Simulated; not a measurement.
# C₂H₇AlCl₂O: single points with varied inputs

How do the results and run time of C₂H₇AlCl₂O respond when the settings are drawn wide?

Computed with an electronic-structure code, Gaussian basis. Level: the settings change from run to run.

## 1. The geometry

The structure was relaxed beforehand with PBE0-D4 in a triple-zeta def2 set.

SMILES `C[OH+][Al-]([CH3])([Cl])[Cl]`, 13 atoms, charge 0, spin multiplicity 1.

Atoms are counted from 1 here; the program's logs count them from 0.

Bond lengths: C1–O2 1.438 Å, C1–H7 1.089 Å, C1–H8 1.087 Å, C1–H9 1.089 Å, O2–Al3 1.947 Å, O2–H10 0.966 Å, Al3–C4 1.937 Å, Al3–Cl5 2.140 Å, Al3–Cl6 2.133 Å, C4–H11 1.094 Å, C4–H12 1.094 Å, C4–H13 1.093 Å. Angles: O2–C1–H7 109.0°, O2–C1–H8 106.6°, O2–C1–H9 110.4°, H7–C1–H8 109.8°, H7–C1–H9 111.5°, H8–C1–H9 109.5°, C1–O2–Al3 124.4°, C1–O2–H10 111.9°, Al3–O2–H10 108.1°, O2–Al3–C4 107.0°, O2–Al3–Cl5 92.9°, O2–Al3–Cl6 100.5°, C4–Al3–Cl5 119.6°, C4–Al3–Cl6 117.4°, Cl5–Al3–Cl6 113.7°, Al3–C4–H11 110.7°, Al3–C4–H12 111.8°, Al3–C4–H13 111.7° and more.

As a file:

```mol
C2H7AlCl2O
  3D, bonds by distance, orders not assigned

 13 12  0  0  0  0  0  0  0  0999 V2000
    0.2812    0.4554    1.9256 C   0  0
    0.8104    0.5395    0.5916 O   0  0
   -0.2624    0.4111   -1.0282 Al  0  0
   -0.3975   -1.4706   -1.4689 C   0  0
    1.0681    1.6653   -2.1400 Cl  0  0
   -2.0423    1.4001   -0.3930 Cl  0  0
    1.1076    0.3585    2.6288 H   0  0
   -0.3367   -0.4388    1.9584 H   0  0
   -0.3310    1.3291    2.1467 H   0  0
    1.4181    1.2840    0.4914 H   0  0
   -0.9799   -1.6121   -2.3838 H   0  0
   -0.9016   -2.0377   -0.6805 H   0  0
    0.5863   -1.9184   -1.6334 H   0  0
  1  2  8  0
  2  3  8  0
  3  4  8  0
  3  5  8  0
  3  6  8  0
  1  7  8  0
  1  8  8  0
  1  9  8  0
  2 10  8  0
  4 11  8  0
  4 12  8  0
  4 13  8  0
M  END
```

## 2. SVWN5/def2-TZVPP

This run has charge +1, multiplicity 2, a point charge of -1.00 e beside it.

in.yaml reads:

```yaml
crystal:
  periodic: [false, false, false]
  atoms:
    - {symbol: C, position_ang: [0.281189, 0.455364, 1.925638]}
    - {symbol: O, position_ang: [0.810423, 0.539481, 0.591595]}
    - {symbol: Al, position_ang: [-0.262388, 0.411095, -1.028196]}
    - {symbol: C, position_ang: [-0.397451, -1.470576, -1.468900]}
    - {symbol: Cl, position_ang: [1.068091, 1.665284, -2.139953]}
    - {symbol: Cl, position_ang: [-2.042306, 1.400063, -0.393012]}
    - {symbol: H, position_ang: [1.107598, 0.358532, 2.628760]}
    - {symbol: H, position_ang: [-0.336708, -0.438776, 1.958384]}
    - {symbol: H, position_ang: [-0.331017, 1.329050, 2.146706]}
    - {symbol: H, position_ang: [1.418066, 1.284025, 0.491369]}
    - {symbol: H, position_ang: [-0.979882, -1.612062, -2.383823]}
    - {symbol: H, position_ang: [-0.901561, -2.037718, -0.680485]}
    - {symbol: H, position_ang: [0.586345, -1.918362, -1.633384]}
basis:
  gaussian: {orbitals: def2-TZVPP, point_charges: [{charge: -1.00, position_ang: [5.926, 0.113, 0.756]}]}
total_charge: 1
magnetization: {spin_polarized: true, initial_magnetization: 1}
hamiltonian: {xc: {name: SVWN5}}
output: {forces: true}
```

Command:

```console
dft run in.yaml --threads 4 --pin off --events-out ev --progress --plain --max-ram 11315MiB
```

What it wrote (excerpt; [...] marks lines left out):

```text
Functional definition: SVWN5
  name "SVWN5"
  cite "Dirac, Proc. Camb. Phil. Soc. 26, 376 (1930) doi:10.1017/S0305004100016108"
  cite "Slater, Phys. Rev. 81, 385 (1951) doi:10.1103/PhysRev.81.385"
  cite "Vosko, Wilk & Nusair, Can. J. Phys. 58, 1200 (1980) doi:10.1139/p80-159"
[...]
1781 factors; their error is unknown
[...]
mean field -35733.40941276 eV, -1313.1785749441 hartree, gradient 7.2e-6 eV, S^2 0.751489; 10 other end points of the search recorded, 0 dependent functions left out
[...]
reference -35733.40945579 eV, -1313.1785765254 hartree; 37, 36 occupied and 280, 281 virtual orbitals, 1781 factors
Total energy: -35733.40945579 eV, -1313.1785765254 hartree
Atom 0 at     0.281189     0.455364     1.925638 Å, force     0.024118    -0.023459    -0.196502 eV/Å
Atom 1 at     0.810423     0.539481     0.591595 Å, force    -0.973521    -0.498789    -0.706814 eV/Å
Atom 2 at    -0.262388     0.411095    -1.028196 Å, force     0.838257     1.487637     1.308730 eV/Å
Atom 3 at    -0.397451    -1.470576    -1.468900 Å, force    -0.324399    -1.663119    -0.694439 eV/Å
Atom 4 at     1.068091     1.665284    -2.139953 Å, force    -0.208031    -0.441522    -0.132293 eV/Å
Atom 5 at    -2.042306     1.400063    -0.393012 Å, force     0.076094    -0.441715    -0.213865 eV/Å
Atom 6 at     1.107598     0.358532     2.628760 Å, force     0.295650    -0.042148     0.138573 eV/Å
Atom 7 at    -0.336708    -0.438776     1.958384 Å, force    -0.160020    -0.299584     0.058266 eV/Å
Atom 8 at    -0.331017     1.329050     2.146706 Å, force    -0.156133     0.275662     0.081775 eV/Å
Atom 9 at     1.418066     1.284025     0.491369 Å, force     0.808906     0.404986     0.037011 eV/Å
Atom 10 at    -0.979882    -1.612062    -2.383823 Å, force    -0.222179     0.401711    -0.296023 eV/Å
Atom 11 at    -0.901561    -2.037718    -0.680485 Å, force    -0.193510     0.363809     0.558474 eV/Å
Atom 12 at     0.586345    -1.918362    -1.633384 Å, force     0.598565     0.430068     0.089783 eV/Å
Dipole moment:     0.599460    -0.602518     0.547738 e Å
```

It took 7 s on 4 threads of AMD EPYC 9R45, shared host; peak memory 1.4 GiB.

Largest force 2.151 eV/Å, ⟨S²⟩ 0.751.

## 3. B97/def2-SVP

This run has charge +1, multiplicity 2, atoms shaken by 0.08 Å, a grid of angular degree 23, high accuracy.

in.yaml reads:

```yaml
crystal:
  periodic: [false, false, false]
  atoms:
    - {symbol: C, position_ang: [0.251903, 0.624155, 1.920353]}
    - {symbol: O, position_ang: [0.851704, 0.435586, 0.496321]}
    - {symbol: Al, position_ang: [-0.413420, 0.422527, -1.149847]}
    - {symbol: C, position_ang: [-0.281646, -1.366748, -1.566315]}
    - {symbol: Cl, position_ang: [1.030621, 1.647244, -2.009200]}
    - {symbol: Cl, position_ang: [-2.166024, 1.254799, -0.455605]}
    - {symbol: H, position_ang: [1.077282, 0.240426, 2.537176]}
    - {symbol: H, position_ang: [-0.392439, -0.400074, 1.962922]}
    - {symbol: H, position_ang: [-0.191352, 1.434663, 2.068304]}
    - {symbol: H, position_ang: [1.370774, 1.351010, 0.603847]}
    - {symbol: H, position_ang: [-1.145045, -1.630187, -2.370497]}
    - {symbol: H, position_ang: [-0.804596, -1.988947, -0.674967]}
    - {symbol: H, position_ang: [0.495925, -1.827437, -1.734009]}
basis:
  gaussian: {orbitals: def2-SVP, final_grid: {core_spheres: 8, valence_spheres: 7, degree: 23}}
total_charge: 1
magnetization: {spin_polarized: true, initial_magnetization: 1}
hamiltonian: {xc: {name: B97}}
accuracy: high
output: {forces: true}
```

Same command.

What it wrote (excerpt; [...] marks lines left out):

```text
Functional definition: B97
  name "B97"
  cite "Becke, J. Chem. Phys. 107, 8554 (1997) doi:10.1063/1.475007"
[...]
      + integral(e_c_pw_opposite_spin*poly(b97_u_opposite, cos0, cos1, cos2))
3012 factors; integrals over basis functions are off by at most 5.5e-8 eV
[...]
mean field -35850.59298629 eV, -1317.4849918416 hartree, gradient 5.7e-8 eV, S^2 0.754563; 9 other end points of the search recorded, 0 dependent functions left out
[...]
reference -35850.59298834 eV, -1317.4849919166 hartree; 37, 36 occupied and 94, 95 virtual orbitals, 3012 factors
Total energy: -35850.59298834 eV, -1317.4849919166 hartree
Atom 0 at     0.251903     0.624155     1.920353 Å, force     3.558733   -13.688192    -2.547993 eV/Å
Atom 1 at     0.851704     0.435586     0.496321 Å, force     0.104422     4.417691     2.367998 eV/Å
[...]
Atom 3 at    -0.281646    -1.366748    -1.566315 Å, force   -12.326141    -1.254102     1.169766 eV/Å
Atom 4 at     1.030621     1.647244    -2.009200 Å, force     0.827295     0.714087    -1.562205 eV/Å
Atom 5 at    -2.166024     1.254799    -0.455605 Å, force    -0.869190     0.179638     0.078504 eV/Å
Atom 6 at     1.077282     0.240426     2.537176 Å, force     0.122391     1.139403     0.445416 eV/Å
Atom 7 at    -0.392439    -0.400074     1.962922 Å, force     0.526931     2.808906     0.226842 eV/Å
Atom 8 at    -0.191352     1.434663     2.068304 Å, force    -4.138597     7.852689     1.299412 eV/Å
Atom 9 at     1.370774     1.351010     0.603847 Å, force    -0.890403    -2.901854    -1.577847 eV/Å
Atom 10 at    -1.145045    -1.630187    -2.370497 Å, force     2.025807     1.204499     0.935822 eV/Å
Atom 11 at    -0.804596    -1.988947    -0.674967 Å, force     1.180792     1.922826    -0.866415 eV/Å
Atom 12 at     0.495925    -1.827437    -1.734009 Å, force     9.340139    -4.565807    -2.306590 eV/Å
Dipole moment:     0.287321    -0.573951     0.409679 e Å
```

Wall time 7 s (4 threads of AMD EPYC 9R45, shared host); peak memory 0.91 GiB.

Largest force 14.371 eV/Å, ⟨S²⟩ 0.755.

## 4. rPW86-PBE/cc-pVDZ

Set apart from the defaults: multiplicity 3, density fitting with cc-pVTZ-jkfit, finite nuclei.

in.yaml reads:

```yaml
crystal:
  periodic: [false, false, false]
  atoms:
    - {symbol: C, position_ang: [0.281189, 0.455364, 1.925638]}
    - {symbol: O, position_ang: [0.810423, 0.539481, 0.591595]}
    - {symbol: Al, position_ang: [-0.262388, 0.411095, -1.028196]}
    - {symbol: C, position_ang: [-0.397451, -1.470576, -1.468900]}
    - {symbol: Cl, position_ang: [1.068091, 1.665284, -2.139953]}
    - {symbol: Cl, position_ang: [-2.042306, 1.400063, -0.393012]}
    - {symbol: H, position_ang: [1.107598, 0.358532, 2.628760]}
    - {symbol: H, position_ang: [-0.336708, -0.438776, 1.958384]}
    - {symbol: H, position_ang: [-0.331017, 1.329050, 2.146706]}
    - {symbol: H, position_ang: [1.418066, 1.284025, 0.491369]}
    - {symbol: H, position_ang: [-0.979882, -1.612062, -2.383823]}
    - {symbol: H, position_ang: [-0.901561, -2.037718, -0.680485]}
    - {symbol: H, position_ang: [0.586345, -1.918362, -1.633384]}
basis:
  gaussian: {orbitals: cc-pVDZ, fitting: {mean_field: cc-pVTZ-jkfit}, nuclear_model: gaussian}
magnetization: {spin_polarized: true, initial_magnetization: 2}
hamiltonian: {xc: {name: rPW86-PBE}}
output: {forces: true}
```

Same command.

What it wrote (excerpt; [...] marks lines left out):

```text
Functional definition: rPW86-PBE
  name "rPW86-PBE"
  cite "Murray, Lee & Langreth, J. Chem. Theory Comput. 5, 2754 (2009) doi:10.1021/ct900365q"
  cite "Perdew, Burke & Ernzerhof, Phys. Rev. Lett. 77, 3865 (1996) doi:10.1103/PhysRevLett.77.3865"
  parent pbe
[...]
810 factors; integrals over basis functions are off by at most 8.6e-2 eV
[...]
mean field -35912.31690916 eV, -1319.7533041689 hartree, gradient 6.3e-6 eV, S^2 2.002399; 10 other end points of the search recorded, 0 dependent functions left out
[...]
reference -35912.31703459 eV, -1319.7533087785 hartree; 38, 36 occupied and 93, 95 virtual orbitals, 810 factors
Total energy: -35912.31703459 eV, -1319.7533087785 hartree
Atom 0 at     0.281189     0.455364     1.925638 Å, force    -0.323338    -0.046671     1.060480 eV/Å
Atom 1 at     0.810423     0.539481     0.591595 Å, force    -0.738982    -1.887719    -0.768720 eV/Å
[...]
Atom 3 at    -0.397451    -1.470576    -1.468900 Å, force    -0.273447    -3.422721    -0.891086 eV/Å
Atom 4 at     1.068091     1.665284    -2.139953 Å, force     1.286254     0.798485    -1.094341 eV/Å
Atom 5 at    -2.042306     1.400063    -0.393012 Å, force    -1.818899     0.641098     0.653516 eV/Å
Atom 6 at     1.107598     0.358532     2.628760 Å, force     0.460397     0.008285     0.284712 eV/Å
Atom 7 at    -0.336708    -0.438776     1.958384 Å, force    -0.326825    -0.507482    -0.058031 eV/Å
Atom 8 at    -0.331017     1.329050     2.146706 Å, force    -0.266700     0.483927     0.145536 eV/Å
Atom 9 at     1.418066     1.284025     0.491369 Å, force     1.620786     1.800553     0.044988 eV/Å
Atom 10 at    -0.979882    -1.612062    -2.383823 Å, force    -0.398130     0.581364    -0.589196 eV/Å
Atom 11 at    -0.901561    -2.037718    -0.680485 Å, force    -0.386138     0.132436     1.018957 eV/Å
Atom 12 at     0.586345    -1.918362    -1.633384 Å, force     0.986052     0.264564     0.036706 eV/Å
Dipole moment:     0.196869    -0.395173     0.573403 e Å
```

Run time: 7.5 s. Hardware: 4 threads of AMD EPYC 9R45, shared host; peak memory 0.42 GiB.

Largest force 3.547 eV/Å, dipole 3.48 D, ⟨S²⟩ 2.002.

## 5. rPW86-PBE/def2-SVP

Options: relativity set to scalar.

Edit in.yaml of step 4 so:

```diff
@@ -17,5 +17,3 @@
 basis:
-  gaussian: {orbitals: cc-pVDZ, fitting: {mean_field: cc-pVTZ-jkfit}, nuclear_model: gaussian}
-magnetization: {spin_polarized: true, initial_magnetization: 2}
-hamiltonian: {xc: {name: rPW86-PBE}}
-output: {forces: true}
+  gaussian: {orbitals: def2-SVP}
+hamiltonian: {xc: {name: rPW86-PBE}, pseudopotentials: {relativity: scalar}}
```

The command is unchanged.

What it wrote:

```text
Functional definition: rPW86-PBE
  name "rPW86-PBE"
  cite "Murray, Lee & Langreth, J. Chem. Theory Comput. 5, 2754 (2009) doi:10.1021/ct900365q"
  cite "Perdew, Burke & Ernzerhof, Phys. Rev. Lett. 77, 3865 (1996) doi:10.1103/PhysRevLett.77.3865"
  parent pbe
  exchange = rpw86_x
  correlation = pbe_c
1448 factors; their error is unknown
mean field evaluation 1: about -35973.3602 eV, gradient 7.5e1 eV
mean field evaluation 2: about -35954.7348 eV, gradient 1.1e2 eV
mean field evaluation 4: about -35986.4052 eV, gradient 8.3e0 eV
mean field evaluation 8: about -35986.5464 eV, gradient 1.8e-1 eV
mean field evaluation 16: about -35986.4754 eV, gradient 1.2e-4 eV
mean field -35986.47536104 eV, -1322.4785770091 hartree, gradient 4.7e-5 eV, S^2 0.000000; 0 other end points of the search recorded, 0 dependent functions left out
reference -35986.47547407 eV, -1322.4785811630 hartree; 37, 37 occupied and 94, 94 virtual orbitals, 1448 factors
Total energy: -35986.47547407 eV, -1322.4785811630 hartree
Relativity: scalar
```

Wall time 1.4 s (4 threads of AMD EPYC 9R45, shared host); peak memory 0.26 GiB.

## 6. wB97/6-31G

This run has charge +1, multiplicity 2, relativity set to none.

Edit in.yaml of step 5 so:

```diff
@@ -17,3 +17,6 @@
 basis:
-  gaussian: {orbitals: def2-SVP}
-hamiltonian: {xc: {name: rPW86-PBE}, pseudopotentials: {relativity: scalar}}
+  gaussian: {orbitals: 6-31G}
+total_charge: 1
+magnetization: {spin_polarized: true, initial_magnetization: 1}
+hamiltonian: {xc: {name: wB97}, pseudopotentials: {relativity: none}}
+output: {forces: true}
```

The command is unchanged.

What it wrote (excerpt; [...] marks lines left out):

```text
Functional definition: wB97
  name "wB97"
  cite "Chai & Head-Gordon, J. Chem. Phys. 128, 084106 (2008) doi:10.1063/1.2834918"
  cite "Becke, J. Chem. Phys. 107, 8554 (1997) doi:10.1063/1.475007"
[...]
  # The coefficients of nought are those of the uniform gas.
[...]
      + integral(e_c_pw_opposite_spin*poly(b97_u_opposite, 1, cos1, cos2, cos3, cos4))
971 factors; integrals over basis functions are off by at most 2.0e-4 eV
453 factors; integrals over basis functions are off by at most 1.3e-5 eV
[...]
mean field -35866.46439582 eV, -1318.0682553838 hartree, gradient 1.9e-5 eV, S^2 0.763108; 6 other end points of the search recorded, 0 dependent functions left out
[...]
reference -35866.46438490 eV, -1318.0682549824 hartree; 37, 36 occupied and 43, 44 virtual orbitals, 971 factors
Total energy: -35866.46438490 eV, -1318.0682549824 hartree
[...]
Atom 3 at    -0.397451    -1.470576    -1.468900 Å, force    -0.592733    -3.965347    -1.119758 eV/Å
Atom 4 at     1.068091     1.665284    -2.139953 Å, force     0.367231    -0.018051    -0.653435 eV/Å
Atom 5 at    -2.042306     1.400063    -0.393012 Å, force    -0.825276    -0.165216     0.096362 eV/Å
Atom 6 at     1.107598     0.358532     2.628760 Å, force     0.005164    -0.013642     0.027361 eV/Å
Atom 7 at    -0.336708    -0.438776     1.958384 Å, force    -0.039045    -0.127949     0.126036 eV/Å
Atom 8 at    -0.331017     1.329050     2.146706 Å, force    -0.026252     0.129881     0.048269 eV/Å
Atom 9 at     1.418066     1.284025     0.491369 Å, force     0.893841     0.200216     0.025710 eV/Å
Atom 10 at    -0.979882    -1.612062    -2.383823 Å, force    -0.193533     0.687045    -0.219976 eV/Å
Atom 11 at    -0.901561    -2.037718    -0.680485 Å, force    -0.162020     0.607828     0.565230 eV/Å
Atom 12 at     0.586345    -1.918362    -1.633384 Å, force     0.584520     0.745679     0.148187 eV/Å
Dipole moment:     0.271293    -1.132916     0.650090 e Å
```

It took 4.1 s on 4 threads of AMD EPYC 9R45, shared host; peak memory 0.4 GiB.

Largest force 4.163 eV/Å, ⟨S²⟩ 0.763.

[end of part 1 of 2]
